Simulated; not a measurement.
# CHGeSi (quartet): inputs that go wrong

2 inputs are run for CHGeSi (quartet) as typed; the log has to tell whether the result can be used and what must change.

Method: the settings change from run to run; program: unnamed code, Gaussian basis.

27 further runs of the same task are left out: 15 that didn't finish, 12 set aside as unsound or not needed. Runs told in other sessions of the task aren't counted.

## (1) What is computed

The geometry is a PBE0/def2-TZVP stationary point (not a proven minimum). No spin-orbit coupling is included. The filled d shell of Ge may be among the frozen orbitals whatever the setting's name suggests.

4 atoms, charge 0, spin multiplicity 4.

Atoms are counted from 1 here; the program's logs count them from 0.

Bond lengths: C1–Ge2 1.904 Å, Ge2–Si3 2.327 Å, Si3–H4 1.543 Å. Angles: C1–Ge2–Si3 165.2°, Ge2–Si3–H4 77.6°.

## (2) Attempt 1

in.yaml reads:

```yaml
crystal:
  periodic: [false, false, false]
  atoms:
    - {symbol: C, position_ang: [0.000000, -0.214501, 2.273453]}
    - {symbol: Ge, position_ang: [0.000000, 0.078542, 0.391845]}
    - {symbol: Si, position_ang: [0.000000, -0.160665, -1.922927]}
    - {symbol: H, position_ang: [0.000000, 1.372452, -1.749119]}
basis:
  gaussian: {orbitals: STO-3G}
magnetization: {spin_polarized: false, initial_magnetization: 3}
hamiltonian: {xc: pbe0}
correlation: {active_space: {window: {electrons: 5, orbitals: 5}}}
accuracy: high
scf: {lower_state_search: light}
```

The run is started by

```console
$ dft run in.yaml --threads 1 --pin off --events-out ev --progress --plain --max-ram 2393MiB
```

Output:

```text
Error: invalid value for `correlation.active_space`: it starts from restricted Hartree–Fock orbitals; set hamiltonian.xc: hf without magnetization.spin_polarized
```

Wall time 0.03 s (1 thread of Arm Neoverse V1, shared host).

What is wrong: The run was refused. An active space is asked on a functional's orbitals. Cure: start from Hartree-Fock.

## (3) Attempt 2

in.yaml reads:

```yaml
crystal:
  periodic: [false, false, false]
  atoms:
    - {symbol: C, position_ang: [0.000000, -0.214501, 2.273453]}
    - {symbol: Ge, position_ang: [0.000000, 0.078542, 0.391845]}
    - {symbol: Si, position_ang: [0.000000, -0.160665, -1.922927]}
    - {symbol: H, position_ang: [0.000000, 1.372452, -1.749119]}
basis:
  gaussian: {orbitals: cc-pVDZ, fitting: {mean_field: def2-universal-jkfit}}
magnetization: {spin_polarized: false, initial_magnetization: 3}
correlation: {method: ccsd_t, frozen_orbitals: {C: 20}}
output: {forces: true}
```

Launched as before.

Output:

```text
Functional definition: HF
  name "HF"
  cite "Fock, Z. Phys. 61, 126 (1930) doi:10.1007/BF01340294"
  parent pbe
  exchange = exact_x
  correlation = 0
Error: "frozen_orbitals" has no count for Ge
```

It took 0.03 s on 1 thread of Arm Neoverse V1, shared host.

What is wrong: The run was refused. The frozen-orbital counts are incomplete or too large. Cure: leave frozen_orbitals out, or give each element a count that its core has.

## (4) Summary

| attempt | level | ended | cause | time |
| --- | --- | --- | --- | --- |
| 1 | CASSCF(5,5)/STO-3G | refused | an active space is asked on a functional's orbitals | 0.03 s |
| 2 | CCSD(T) on ROHF/cc-pVDZ | refused | the frozen-orbital counts are incomplete or too large | 0.03 s |

2 refused.
